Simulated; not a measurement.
# CH7BOSi2: reading failed and doubtful runs

3 inputs were typed for CH7BOSi2. Each is run as it stands; the log then has to tell whether the result can be used.

Computed with an electronic-structure code, Gaussian basis. Level: the settings change from run to run.

## (1) The molecule

An earlier PBE0-D4 in a triple-zeta def2 set relaxation fixed the geometry.

SMILES `OB1[SiH2]C1[SiH3]`, 12 atoms, charge 0, spin multiplicity 1.

Atoms are counted from 1 here; the program's logs count them from 0.

Bond lengths: O1–B2 1.340 Å, O1–H6 0.961 Å, B2–Si3 1.948 Å, B2–C4 1.533 Å, Si3–C4 1.919 Å, Si3–H7 1.485 Å, Si3–H8 1.483 Å, C4–Si5 1.861 Å, C4–H9 1.091 Å, Si5–H10 1.488 Å, Si5–H11 1.489 Å, Si5–H12 1.487 Å. Angles: B2–O1–H6 113.2°, O1–B2–Si3 156.1°, O1–B2–C4 136.8°, Si3–B2–C4 65.7°, B2–Si3–C4 46.7°, B2–Si3–H7 120.4°, B2–Si3–H8 127.3°, C4–Si3–H7 116.5°, C4–Si3–H8 114.8°, H7–Si3–H8 111.8°, B2–C4–Si3 67.6°, B2–C4–Si5 114.8°, B2–C4–H9 122.1°, Si3–C4–Si5 110.2°, Si3–C4–H9 125.0°, Si5–C4–H9 110.9°, C4–Si5–H10 111.6°, C4–Si5–H11 109.2° and more.

## (2) Attempt 1

File in.yaml:

```yaml
crystal:
  periodic: [false, false, false]
  atoms:
    - {symbol: O, position_ang: [-1.733618, 1.774434, 0.990499]}
    - {symbol: B, position_ang: [-1.090285, 0.434708, 0.621426]}
    - {symbol: Si, position_ang: [-0.832888, -1.413203, 0.525126]}
    - {symbol: C, position_ang: [0.389587, -0.100803, 0.808870]}
    - {symbol: Si, position_ang: [1.384938, 0.253205, -0.942930]}
    - {symbol: H, position_ang: [-2.641615, 1.790231, 0.361726]}
    - {symbol: H, position_ang: [-0.848584, -2.279423, 1.706052]}
    - {symbol: H, position_ang: [-0.524848, -2.198627, -0.863750]}
    - {symbol: H, position_ang: [1.103563, 0.402713, 1.579134]}
    - {symbol: H, position_ang: [1.911395, 1.781615, -1.193850]}
    - {symbol: H, position_ang: [0.603461, 0.109321, -2.375615]}
    - {symbol: H, position_ang: [2.486457, -0.532504, -1.090488]}
basis:
  gaussian: {orbitals: def2-SVP}
total_charge: -1
magnetization: {spin_polarized: true, initial_magnetization: 1}
hamiltonian: {xc: {name: B3LYP}, dispersion: d3bj}
accuracy: high
scf: {lower_state_search: full}
relax: {f_tol: 0.001, max_steps: 3}
output: {forces: true}
```

The run is started by

```
$ dft run in.yaml --threads 4 --pin off --events-out ev --progress --plain --max-ram 10444MiB
```

The log of the run:

```text
Functional definition: B3LYP
  name "B3LYP"
  cite "Stephens, Devlin, Chabalowski & Frisch, J. Phys. Chem. 98, 11623 (1994) doi:10.1021/j100096a001"
  cite "Becke, Phys. Rev. A 38, 3098 (1988) doi:10.1103/PhysRevA.38.3098"
  cite "Lee, Yang & Parr, Phys. Rev. B 37, 785 (1988) doi:10.1103/PhysRevB.37.785"
  cite "Vosko, Wilk & Nusair, Can. J. Phys. 58, 1200 (1980) doi:10.1139/p80-159"
  parameter a0 = 0.2
  parameter ax = 0.72
  parameter ac = 0.81
  exchange = (1 - a0 - ax)*slater_x + ax*b88_x + a0*exact_x
  correlation = (1 - ac)*vwn_rpa_c + ac*lyp_c
2734 factors; integrals over basis functions are off by at most 2.2e-9 eV
mean field evaluation 1: about -19616.3105 eV, gradient 2.8e1 eV
mean field evaluation 2: about -19616.4587 eV, gradient 2.8e1 eV
mean field evaluation 4: about -19620.3551 eV, gradient 4.5e0 eV
mean field evaluation 8: about -19620.5053 eV, gradient 2.5e-1 eV
mean field evaluation 16: about -19620.5058 eV, gradient 6.3e-4 eV
mean field evaluation 32: about -19619.4755 eV, gradient 5.7e0 eV
mean field evaluation 64: about -19620.5058 eV, gradient 5.3e-5 eV
mean field evaluation 96: about -19620.5058 eV, gradient 2.0e-4 eV
mean field -19620.50577649 eV, -721.0402880296 hartree, gradient 8.9e-8 eV, S^2 0.754881; 5 other end points of the search recorded, 0 dependent functions left out
the calculation of the forces begins
reference -19620.50582475 eV, -721.0402898030 hartree; 28, 27 occupied and 85, 86 virtual orbitals, 2734 factors
relax step   1: F+E_penalty+E_count = -19621.01418132 eV  Δ(F+E_penalty+E_count) = +0.000e0 eV  max|allowed force component| = 3.616e0 eV/Å  Δτ_max = 0.0000 Å  (123 SCF iters, accepted)
these checks for a lower state are left out or cut short: starts, cluster_reference, orbital_swaps, neighbouring_geometries, increment
2737 factors; integrals over basis functions are off by at most 3.1e-9 eV
mean field -19622.09013660 eV, -721.0985121898 hartree, gradient 1.6e-8 eV, S^2 0.754204; 0 other end points of the search recorded, 0 dependent functions left out
the calculation of the forces begins
reference -19622.09018428 eV, -721.0985139419 hartree; 28, 27 occupied and 85, 86 virtual orbitals, 2737 factors
relax step   2: F+E_penalty+E_count = -19622.59690964 eV  Δ(F+E_penalty+E_count) = -1.583e0 eV  max|allowed force component| = 1.986e0 eV/Å  Δτ_max = 0.1954 Å  (52 SCF iters, accepted)
these checks for a lower state are left out or cut short: starts, cluster_reference, orbital_swaps, neighbouring_geometries, increment
2748 factors; integrals over basis functions are off by at most 3.5e-9 eV
mean field evaluation 128: about -19622.5482 eV, gradient 2.3e-8 eV
mean field -19622.54817168 eV, -721.1153446683 hartree, gradient 3.6e-8 eV, S^2 0.754503; 0 other end points of the search recorded, 0 dependent functions left out
the calculation of the forces begins
reference -19622.54821908 eV, -721.1153464101 hartree; 28, 27 occupied and 85, 86 virtual orbitals, 2748 factors
relax step   3: F+E_penalty+E_count = -19623.05923257 eV  Δ(F+E_penalty+E_count) = -4.623e-1 eV  max|allowed force component| = 1.173e0 eV/Å  Δτ_max = 0.1999 Å  (52 SCF iters, accepted)
Error: geometry relaxation did not converge after 3 steps: max|allowed force component| = 1.17e0 eV/Å (threshold 1.0e-3). Raise `relax.max_steps` over both its present limit and 3, loosen `relax.f_tol`, or start from a geometry closer to equilibrium. Where this run's directory can be resumed (`checkpoint.write`), a resume goes on for up to `relax.max_steps` more
```

It took 35 s on 4 threads of Arm Neoverse V1, shared host; peak memory 0.77 GiB.

Diagnosis: It stopped unconverged. The relaxation is allowed too few steps for its threshold. The start was also shaken off the relaxed geometry, so there is far to go. It also asks for charge -1 and multiplicity 2, another species or state than the molecule above. To mend it, raise relax.max_steps, and set charge and spin to those of the species named.

## (3) Attempt 2

File in.yaml:

```yaml
crystal:
  periodic: [false, false, false]
  atoms:
    - {symbol: O, position_ang: [-1.757354, 1.631335, 0.763043]}
    - {symbol: B, position_ang: [-1.042326, 0.517625, 0.553728]}
    - {symbol: Si, position_ang: [-0.728580, -1.401794, 0.439313]}
    - {symbol: C, position_ang: [0.436581, 0.115028, 0.597933]}
    - {symbol: Si, position_ang: [1.365079, 0.381011, -0.992535]}
    - {symbol: H, position_ang: [-2.705621, 1.489783, 0.698493]}
    - {symbol: H, position_ang: [-0.868180, -2.258767, 1.643481]}
    - {symbol: H, position_ang: [1.120692, 0.329750, 1.509578]}
    - {symbol: H, position_ang: [1.070692, 0.329750, 1.459578]}
    - {symbol: H, position_ang: [1.861708, 1.778776, -1.110830]}
    - {symbol: H, position_ang: [0.454510, 0.115599, -2.140698]}
    - {symbol: H, position_ang: [2.524883, -0.545027, -1.087178]}
basis:
  gaussian: {orbitals: ANO-RCC-VTZP}
total_charge: -1
magnetization: {spin_polarized: true, initial_magnetization: 1}
hamiltonian: {xc: {name: HSE06}, dispersion: d4}
```

Same command.

The log of the run, cut to the lines that bear on the results:

```text
Functional definition: HSE06
  name "HSE06"
  cite "Heyd, Scuseria & Ernzerhof, J. Chem. Phys. 118, 8207 (2003) doi:10.1063/1.1564060"
  cite "Krukau, Vydrov, Izmaylov & Scuseria, J. Chem. Phys. 125, 224106 (2006) doi:10.1063/1.2404663"
  cite "Heyd & Scuseria, J. Chem. Phys. 120, 7274 (2004) doi:10.1063/1.1668634"
  cite "Ernzerhof & Perdew, J. Chem. Phys. 109, 3313 (1998) doi:10.1063/1.476928"
  cite "Perdew, Burke & Ernzerhof, Phys. Rev. Lett. 77, 3865 (1996) doi:10.1103/PhysRevLett.77.3865"
  parent pbe
[...]
  # The whole range is PBE's own exchange, as in plane waves. The composition of these papers is wPBEh.
[...]
1833 factors; their error is unknown
142 factors; integrals over basis functions are off by at most 8.8e-7 eV
[...]
a density is far from that of the atoms, so the factors are made again for it
1563 factors; integrals over basis functions are off by at most 9.5e-4 eV
144 factors; integrals over basis functions are off by at most 8.8e-7 eV
mean field -19489.98614043 eV, -716.2437798739 hartree, gradient 1.2e-5 eV, S^2 0.757402; 0 other end points of the search recorded, 0 dependent functions left out
reference -19489.98622231 eV, -716.2437828828 hartree; 28, 27 occupied and 228, 229 virtual orbitals, 1563 factors
Total energy: -19490.27514345 eV, -716.2544005389 hartree
Relativity: scalar
```

Wall time 72 s (4 threads of Arm Neoverse V1, shared host); peak memory 1.9 GiB.

What is wrong: The run converged, but a converged run isn't a right one. One atom was put on top of another. The shortest distance is 0.07 Å (H8–H9), against 0.96 Å in the relaxed molecule. It also asks for charge -1 and multiplicity 2, another species or state than the molecule above. Its energy is no property of the relaxed molecule. Fix: restore the atom's position, and set charge and spin to those of the species named.

## (4) Attempt 3

File in.yaml:

```yaml
crystal:
  periodic: [false, false, false]
  atoms:
    - {symbol: O, position_ang: [-1.757354, 1.631335, 0.763043]}
    - {symbol: B, position_ang: [-1.042326, 0.517625, 0.553728]}
    - {symbol: Si, position_ang: [-0.728580, -1.401794, 0.439313]}
    - {symbol: C, position_ang: [0.436581, 0.115028, 0.597933]}
    - {symbol: Si, position_ang: [1.365079, 0.381011, -0.992535]}
    - {symbol: H, position_ang: [-2.705621, 1.489783, 0.698493]}
    - {symbol: H, position_ang: [-0.868180, -2.258767, 1.643481]}
    - {symbol: H, position_ang: [-0.534493, -2.208518, -0.790426]}
    - {symbol: H, position_ang: [2.161708, 1.778776, -1.060830]}
    - {symbol: H, position_ang: [1.861708, 1.778776, -1.110830]}
    - {symbol: H, position_ang: [0.454510, 0.115599, -2.140698]}
    - {symbol: H, position_ang: [2.524883, -0.545027, -1.087178]}
basis:
  gaussian: {orbitals: "6-31G*", fitting: {mean_field: def2-universal-jkfit}}
hamiltonian: {xc: {name: wB97M-V}, pseudopotentials: {relativity: none}}
accuracy: high
```

Launched as before.

The log of the run, cut to the lines that bear on the results:

```text
Functional definition: wB97M-V
  name "wB97M-V"
  cite "Mardirossian & Head-Gordon, J. Chem. Phys. 144, 214110 (2016) doi:10.1063/1.4952647"
  cite "Becke, J. Chem. Phys. 107, 8554 (1997) doi:10.1063/1.475007"
  cite "Vydrov & Van Voorhis, J. Chem. Phys. 133, 244103 (2010) doi:10.1063/1.3521275"
  # Of w^i u^j: cxij and so on, Table III.
[...]
  gx(w, u) = 1 - cx + cx01*u + cx10*w
  gss(w, u) = css00 + css04*u^4 + css10*w + css20*w^2 + css43*w^4*u^3
  gos(w, u) = cos00 + cos10*w + (cos20 + cos21*u)*w^2 + (cos60 + cos61*u)*w^6
[...]
      + integral(e_c_pw_mod_opposite_spin*gos(b97_w_opposite, b97_u_opposite)) + vv10(b, c)
609 factors; integrals over basis functions are off by at most 7.4e-2 eV
609 factors; integrals over basis functions are off by at most 1.5e-8 eV
[...]
mean field -19607.11166403 eV, -720.5480634753 hartree, gradient 3.4e-8 eV, S^2 0.000000; 0 other end points of the search recorded, 0 dependent functions left out
reference -19607.11166961 eV, -720.5480636805 hartree; 27, 27 occupied and 70, 70 virtual orbitals, 609 factors
Total energy: -19607.11166961 eV, -720.5480636805 hartree
```

Run time: 29 s. Hardware: 4 threads of Arm Neoverse V1, shared host; peak memory 0.59 GiB.

What is wrong: The run converged, but a converged run isn't a right one. One atom was put on top of another. The shortest distance is 0.30 Å (H9–H10), against 0.96 Å in the relaxed molecule. Its energy is no property of the relaxed molecule. To mend it, restore the atom's position.

## (5) Summary

```tsv
attempt	level	ended	cause	time
1	B3LYP/def2-SVP	not converged	the relaxation is allowed too few steps for its threshold	35 s
2	HSE06/ANO-RCC-VTZP	converged	one atom was put on top of another	72 s
3	wB97M-V/6-31G*	converged	one atom was put on top of another	29 s
```

In words: 1 not converged, 2 converged. The dangerous case is the input that converges on a wrong geometry, charge, spin, basis or grid: often only a look at the input shows it.
